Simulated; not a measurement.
# BiAsSe: properties of a relaxed candidate

Aim: for this structure of BiAsSe, see whether it has a gap, which orbitals make up the states near it and how charge is shared.

Method: DFT PBE, scalar-relativistic, plane waves, PAW.

1 further run of the same task is left out (set aside as unsound or not needed).

**1. The system as given**

Symmetry: P6_3/mmc, No. 194, hexagonal system. The conventional cell has a = 4.794 Å, b = 4.794 Å, c = 7.385 Å, α = 90.00°, β = 90.00°, γ = 120.00°. Bi (site symmetry -3m) has 6 As at 3.33 Å and 6 Se at 3.33 Å and 2 Bi at 3.69 Å as nearest neighbours. As (site symmetry -6m2) has 3 Se at 2.77 Å and 6 Bi at 3.33 Å as nearest neighbours. Around Se (site symmetry -6m2) lie 3 As at 2.77 Å and 6 Bi at 3.33 Å.

Coordinates:

```
Bi As Se
1.0
     4.79369    0.00000    0.00000
    -2.39684    4.15145    0.00000
     0.00000    0.00000    7.38512
Bi As Se
2 2 2
Direct
  0.00000 0.00000 0.50000
  0.00000 0.00000 0.00000
  0.66667 0.33333 0.25000
  0.33333 0.66667 0.75000
  0.33333 0.66667 0.25000
  0.66667 0.33333 0.75000
```

The cell was relaxed beforehand at this level, from a database cell with other species swapped in; it needn't be the stable form of this composition. At a tolerance of 0.05 Å it has space group P6_3/mmc (No. 194); it has 24.49 Å³/atom, an uncorrected energy of +0.31 eV/atom over the elements.

**2. Static run: bands, density of states and charges**

input.yaml

```yaml
crystal:
  lattice:
    - [4.7936860104, 0.0, 0.0]
    - [-2.3968430052, 4.1514538628, 0.0]
    - [0.0, 0.0, 7.3851214302]
  atoms:
    - { symbol: Bi, position: [0.0, 0.0, 0.5] }
    - { symbol: Bi, position: [0.0, 0.0, 0.0] }
    - { symbol: As, position: [0.6666666667, 0.3333333333, 0.25] }
    - { symbol: As, position: [0.3333333333, 0.6666666667, 0.75] }
    - { symbol: Se, position: [0.3333333333, 0.6666666667, 0.25] }
    - { symbol: Se, position: [0.6666666667, 0.3333333333, 0.75] }
basis:
  ecutwfc: 420
kpoints:
  mp_grid: { grid: [12, 12, 6] }
  band_path:
    path:
      - [[0.0, 0.0, 0.0], [0.5, 0.0, 0.0], [0.33333333, 0.33333333, 0.0], [0.0, 0.0, 0.0], [0.0, 0.0, 0.5], [0.5, 0.0, 0.5], [0.33333333, 0.33333333, 0.5], [0.0, 0.0, 0.5]]
      - [[0.5, 0.0, 0.5], [0.5, 0.0, 0.0]]
      - [[0.33333333, 0.33333333, 0.5], [0.33333333, 0.33333333, 0.0]]
    npoints: 14
hamiltonian:
  xc: pbe
scf:
  occupations: { method: gaussian, width: 0.1 }
  n_extra_bands: 15
output:
  forces: true
  stress: true
  eigenvalues: true
  populations: true
  dos: { projected: true, de: 0.02, nscf_kmesh: { grid: [15, 15, 8] } }
  bader: true
  write_density: true
  write_potential: true
  elf: true
  volumetric_format: npy
```

On the command line:

```bash
dft run input.yaml --threads 1 --pin off --max-ram 2560MiB --backend cpu --events-out ev --progress --plain --runs-dir out
```

Output:

```text
Warning: RAYON_NUM_THREADS=1 ignored (pool sized by the plan → 1); use --threads N
scf.n_extra_bands = 15 over 46 filled bands (N_el = 92.0): the run solves 61 bands
Engine: dft, x86_64-unknown-linux-gnu
Pseudopotentials: kind: paw
Pseudopotential: Bi, paw, valence charge 15, recommended cutoff 420 eV (normal), Bi.paw
Pseudopotential: As, paw, valence charge 15, recommended cutoff 420 eV (normal), As.paw
Pseudopotential: Se, paw, valence charge 16, recommended cutoff 420 eV (normal), Se.paw
Functional definition: PBE
  parameter kappa = 0.804
  parameter beta = 0.06672455060314922
  exchange = pbe_x(kappa = kappa, mu = beta*pi^2/3)
  correlation = pbe_c(beta = beta)
Crystal: 6 atoms, lattice volume = 146.970 Å³
Basis set: ecut = 420 eV, 2845 PW (Γ), exchange–correlation on 72×72×100 points (8 copies of the dense FFT grid, shifted against one another)
Bands: 61, of which v1, the nominal top of the filled ones, is band 46 counted from 1 (45 counted from 0)
Symmetry: 24 space group operations
Space group: P63/mmc (ITA 194), of the structure as read, at distance tolerance 5.3e-5 Å
k-points: 76 of 864
Non-local potential: Bi, projectors of the file, l = 0: 2, l = 1: 2, l = 2: 2, l = 3: 2
Non-local potential: As, projectors of the file, l = 0: 2, l = 1: 2, l = 2: 3, l = 3: 1
Non-local potential: Se, projectors of the file, l = 0: 2, l = 1: 2, l = 2: 3, l = 3: 1
PAW form: soft (Blöchl's): semilocal exchange-correlation on the pseudo side does not see the compensation charge
PAW one-centre angular grid: Bi, 590 points (default); XC on 64 Gauss nodes
PAW one-centre angular grid: As, 590 points (default); XC on 64 Gauss nodes
PAW one-centre angular grid: Se, 590 points (default); XC on 64 Gauss nodes
Initial density: superposition of atomic densities (neutral atoms: chi_scale 0, normalization atom), corrected by the library's trained network
Initial wavefunctions: pseudopotential atomic-orbital guess
Functional: x = pbe(κ = 0.804, μ = 0.2195149727645171), c = pbe(β = 0.06672455060314922)
SCF iter   1: F=—  HF=-45441.658096 eV  |F-HF|=—  |Δ(HF+E_count)|=         —  Δρ=2.57e-3  dr2=1.71e-2  ethr=1.77e-3  ⟨swp⟩=8.7  Hψ=19576  notcnv=0  defer=137
preconditioner: auto → Kerker (q_TF=auto, 2.523 Å⁻¹)  [metal: Δε(μ)=0.007 eV  Ē_g=10.847 eV  σ=0.100 eV  W_gap=0.04  n_scr=34 (ndim 8)  ℏωp=17.3 eV  f_vac=0.000  D(μ)=5.30/eV (n_scr^D=36)]
SCF iter   2: F=—  HF=-45441.655495 eV  |F-HF|=—  |Δ(HF+E_count)|=   2.60e-3  Δρ=1.33e-3  dr2=3.59e-3  ethr=1.86e-5  ⟨swp⟩=1.2  Hψ=5451  notcnv=0  defer=154
SCF iter   3: F=—  HF=-45441.655816 eV  |F-HF|=—  |Δ(HF+E_count)|=   3.21e-4  Δρ=3.35e-4  dr2=1.78e-4  ethr=3.90e-6  ⟨swp⟩=2.0  Hψ=4704  notcnv=0  defer=154
SCF iter   4: F=—  HF=-45441.655908 eV  |F-HF|=—  |Δ(HF+E_count)|=   9.24e-5  Δρ=1.17e-4  dr2=1.42e-5  ethr=1.93e-7  ⟨swp⟩=2.0  Hψ=5315  notcnv=0  defer=154
SCF iter   5: F=—  HF=-45441.655945 eV  |F-HF|=—  |Δ(HF+E_count)|=   3.65e-5  Δρ=2.93e-5  dr2=1.93e-6  ethr=1.55e-8  ⟨swp⟩=2.0  Hψ=6896  notcnv=0  defer=154
SCF iter   6: F=—  HF=-45441.655944 eV  |F-HF|=—  |Δ(HF+E_count)|=   8.24e-7  Δρ=1.64e-5  dr2=5.04e-7  ethr=2.09e-9  ⟨swp⟩=2.0  Hψ=7020  notcnv=0  defer=154
SCF iter   7: F=-45441.655944 eV  HF=-45441.655944 eV  |F-HF|=5.32e-8  |Δ(HF+E_count)|=   1.47e-7  Δρ=4.51e-6  dr2=4.13e-8  ethr=1.09e-10  ⟨swp⟩=13.7  Hψ=38189  notcnv=0
SCF 1 converged in 7 iterations: F = -45441.655944 eV  dr2 = 4.13e-8
NSCF: frozen V_eff on 129 k-points
NSCF: frozen V_eff on 135 k-points
SCF converged after 7 iterations
Free energy (F): -45441.655944 eV
Harris-Foulkes:  -45441.655944 eV  (|F-HF|=5.32e-8)
Internal energy: -45441.628857 eV  (E = F + TS)
E sigma→0 (E₀):  -45441.642401 eV
Entropy (-TS):   -0.027087 eV (-4.514 meV/atom)
Fermi energy:    11.108309 eV
--- Per-component energies (eV) ---
  E_band       = -1321.418260
  E_kinetic    = 1040.240540
  E_local      = -10551.322791  (includes V_loc(G=0)·N_el)
  E_nonlocal   = -1409.864102
  E_hartree    = 4955.139072
  E_xc         = -668.350952
  E_vxc        = -641.614047  (∫ρ·V_xc dr)
  E_paw        = -28817.779580  (= ΣΔE_a)
  E_vpaw       = 330.872134  (= ΣTr[D̂ρ^β])
  E_aug_tail   = -0.002054  (compensation charges beyond the density's cutoff)
  E_ewald      = -9989.688991
  E_smearing   = -0.027087  (= −TS)
  E_closure    = 0.000000  (closes the sum)
  Σ components = -45441.655944   (vs F -45441.655944, Δ=0.00e0)
--- Forces (eV/Å), atoms counted from 1 ---
  atom   1  Bi    -0.00000000    -0.00000000     0.00000000
  atom   2  Bi     0.00000000    -0.00000000     0.00000000
  atom   3  As    -0.00000000    -0.00000000     0.00000000
  atom   4  As     0.00000000     0.00000000     0.00000000
  atom   5  Se     0.00000000     0.00000000     0.00000000
  atom   6  Se    -0.00000000    -0.00000000     0.00000000
  max |Σ_I F_I| component: 1.39e-17 eV/Å
--- Stress (GPa, compression-positive) ---
       -0.013447      -0.000000       0.000000
       -0.000000      -0.013447       0.000000
        0.000000       0.000000      -0.014250
  P = ⅓ Tr σ = -0.0137 GPa (-0.137 kbar)
--- Band table (eV; the first three rows and the last of 76) ---
  k-point 0: bands = ["-37.2349", "-37.2349", "-37.2349", "-37.2349", "-37.1501", "-37.1501", "-37.1501", "-37.1501", "-37.1223", "-37.1223", "-24.9041", "-24.9041", "-24.9041", "-24.9041", "-24.8176", "-24.8176", "-24.8175", "-24.8175", "-24.7894", "-24.7894", "-12.0997", "-12.0726", "-12.0726", "-12.0651", "-12.0651", "-12.0612", "-12.0612", "-12.0449", "-12.0449", "-12.0160", "-3.8244", "-2.8526", "0.1990", "0.9471", "1.8253", "2.7271", "6.8165", "6.8165", "7.1831", "7.1831", "8.1399", "8.3630", "8.3630", "8.4401", "9.5187", "10.3704", "10.9080", "10.9080", "11.2048", "11.2048", "12.8223", "14.7161", "15.3218", "15.7930", "15.7930", "16.0313", "16.0313", "20.6760", "20.6760", "20.7922", "20.9694"]
  k-point 1: bands = ["-37.2349", "-37.2349", "-37.2349", "-37.2349", "-37.1501", "-37.1501", "-37.1501", "-37.1501", "-37.1223", "-37.1223", "-24.9041", "-24.9041", "-24.9041", "-24.9041", "-24.8176", "-24.8176", "-24.8175", "-24.8175", "-24.7894", "-24.7894", "-12.0941", "-12.0707", "-12.0707", "-12.0648", "-12.0648", "-12.0614", "-12.0614", "-12.0468", "-12.0468", "-12.0216", "-3.7751", "-2.9431", "0.2823", "0.9161", "1.8891", "2.6761", "6.8413", "6.8413", "7.1615", "7.1615", "7.9450", "8.2928", "8.4314", "8.4314", "9.9522", "10.2309", "10.2309", "10.4584", "11.9921", "11.9921", "12.5999", "14.6109", "15.3331", "15.7288", "15.7288", "15.9746", "15.9746", "19.5250", "19.5250", "21.1987", "21.6665"]
  k-point 2: bands = ["-37.2349", "-37.2349", "-37.2349", "-37.2349", "-37.1501", "-37.1501", "-37.1501", "-37.1501", "-37.1223", "-37.1223", "-24.9041", "-24.9041", "-24.9041", "-24.9041", "-24.8176", "-24.8176", "-24.8175", "-24.8175", "-24.7894", "-24.7894", "-12.0788", "-12.0657", "-12.0657", "-12.0641", "-12.0641", "-12.0621", "-12.0621", "-12.0519", "-12.0519", "-12.0370", "-3.6326", "-3.1622", "0.4726", "0.8231", "2.0663", "2.5277", "6.9098", "6.9098", "7.0975", "7.0975", "7.7276", "7.9754", "8.6471", "8.6471", "9.5552", "9.5552", "10.7692", "10.8534", "12.0959", "12.9889", "12.9889", "13.4801", "14.9890", "14.9890", "16.4651", "16.4651", "16.4872", "18.2867", "18.2867", "20.0656", "22.0843"]
  k-point 75: bands = ["-37.2349", "-37.2349", "-37.2349", "-37.2349", "-37.1501", "-37.1501", "-37.1501", "-37.1501", "-37.1223", "-37.1223", "-24.9041", "-24.9041", "-24.9039", "-24.9039", "-24.8176", "-24.8176", "-24.8176", "-24.8176", "-24.7892", "-24.7892", "-12.0625", "-12.0625", "-12.0623", "-12.0623", "-12.0606", "-12.0606", "-12.0602", "-12.0602", "-12.0552", "-12.0552", "-2.2469", "-2.2469", "0.0392", "0.0392", "0.0886", "0.0886", "6.2590", "6.2590", "7.6862", "7.6862", "8.0788", "8.0788", "9.3241", "9.3241", "10.2985", "10.2985", "11.2576", "11.2576", "13.5178", "13.5178", "14.6033", "14.6033", "14.7239", "14.7239", "18.8610", "18.8610", "20.2838", "20.2838", "20.3629", "20.3629", "20.4789"]
--- Löwdin populations: 6 sites ---
  site symbol       q [e]
     0     Bi     14.6302
     1     Bi     14.6302
     2     As     15.1164
     3     As     15.1164
     4     Se     16.0961
     5     Se     16.0961
  spilling = 0.003419 (of n_electrons = 92.000000)
--- Bader charges: 6 sites ---
  site symbol  charge [e]  shift [e]
     0     Bi      0.5652     0.0000
     1     Bi      0.5652     0.0000
     2     As     -0.0968     0.0001
     3     As     -0.0968     0.0001
     4     Se     -0.4684     0.0001
     5     Se     -0.4684     0.0001
  estimated error of the sums over rays = 6.6e-4 e
```

It took 3.2 min on 1 thread of Intel Xeon at 2.70GHz, shared host; peak memory 1 GiB.

Site by site:

```
atom  Löwdin electrons  Bader charge (e)  Bader volume (Å³)
 Bi1             14.63             +0.57               26.7
 Bi2             14.63             +0.57               26.7
 As3             15.12             -0.10               22.8
 As4             15.12             -0.10               22.8
 Se5             16.10             -0.47               24.1
 Se6             16.10             -0.47               24.1
```

The Löwdin counts miss 0.31 of the 92 electrons, which the atomic orbitals do not span, so they are no charges.

bands.tsv at the labelled points (eV, zero at the Fermi level; the bands nearest the Fermi level):

```tsv
point	band 43	band 44	band 45	band 46	band 47	band 48	band 49	band 50
Γ	-2.75	-2.67	-1.59	-0.74	-0.20	-0.20	0.10	0.10
M	-0.76	-0.63	-0.48	-0.29	0.96	1.45	1.54	2.04
K	-0.88	-0.88	-0.41	-0.41	-0.13	1.66	2.15	2.15
Γ	-2.75	-2.67	-1.59	-0.74	-0.20	-0.20	0.10	0.10
A	-2.09	-2.09	-2.09	-2.09	0.12	0.12	1.16	1.16
L	-1.20	-1.20	0.57	0.57	0.57	0.57	1.68	1.68
H	-1.78	-1.78	-0.81	-0.81	0.15	0.15	2.41	2.41
A	-2.09	-2.09	-2.09	-2.09	0.12	0.12	1.16	1.16
L	-1.20	-1.20	0.57	0.57	0.57	0.57	1.68	1.68
M	-0.76	-0.63	-0.48	-0.29	0.96	1.45	1.54	2.04
H	-1.78	-1.78	-0.81	-0.81	0.15	0.15	2.41	2.41
K	-0.88	-0.88	-0.41	-0.41	-0.13	1.66	2.15	2.15
```

States per cell in windows of 1 eV, from dos.tsv and pdos.tsv (zero at the Fermi level):

| from | to | total | Bi 6p | As 4p | Se 4p |
| --- | --- | --- | --- | --- | --- |
| -8 | -7 | 0.00 | 0.00 | 0.00 | 0.00 |
| -7 | -6 | 0.06 | 0.02 | 0.02 | 0.02 |
| -6 | -5 | 2.37 | 0.52 | 0.74 | 1.02 |
| -5 | -4 | 3.77 | 0.74 | 1.06 | 1.75 |
| -4 | -3 | 3.46 | 0.71 | 0.79 | 1.58 |
| -3 | -2 | 2.71 | 0.51 | 0.54 | 1.36 |
| -2 | -1 | 3.57 | 0.99 | 1.39 | 0.92 |
| -1 | 0 | 4.15 | 1.38 | 1.33 | 1.13 |
| 0 | 1 | 3.72 | 1.44 | 1.01 | 1.01 |
| 1 | 2 | 3.77 | 1.64 | 1.05 | 0.83 |
| 2 | 3 | 4.63 | 1.73 | 1.74 | 0.87 |
| 3 | 4 | 3.50 | 1.34 | 1.33 | 0.60 |
| 4 | 5 | 0.56 | 0.16 | 0.10 | 0.07 |
| 5 | 6 | 0.86 | 0.02 | 0.01 | 0.00 |

Below -8 eV lie 72 or so more states.

Density in a lattice plane of the grid's cell (edges 4.79 and 7.39 Å, at 0.333 of the third edge), which holds As and Se.

Ten even steps from ' ' (0.06 e/Å³) to '@' (35.83 e/Å³):
```
                                
                                
                                
                    ----..      
                  ..%%@@::      
                    ::--..      
                                
                                
                                
                                
                                
                                
                                
                    ::--..      
                  ..**##::      
                    ::--..      
                                
                                
                                
                                
```
Columns run along the first of these edges and rows up along the second, over one cell in 16 and 20 even steps from the bottom left corner. Atoms in the plane (fractional): As at (0.67, 0.25), Se at (0.67, 0.75).

ELF in the same plane.

Ten even steps from '0' (0.09) to '9' (0.82):
```
1222210012343100
1122210258998631
1122211589999862
1223213698557974
2233223796115884
1223213698557974
1122211589999962
1122210258998631
1222210012333100
1233210000000000
1122210013443200
1111111257888631
1111111478888752
1223212576335763
2233222574232663
1223212576335763
1111111478888752
1111111257888631
1122210013443200
1233210000000000
```
Columns run along the first of these edges and rows up along the second, over one cell in 16 and 20 even steps from the bottom left corner. Atoms in the plane (fractional): As at (0.67, 0.25), Se at (0.67, 0.75).

Both are smooth fields of the valence electrons: close to the nuclei they are not physical.

The highest ELF values outside the cores: 0.84 beside Se, off the lines to its neighbours, 0.8 Å from Se; 0.74 beside As, off the lines to its neighbours, 0.9 Å from As.

(Continued in part 2 of 2.)
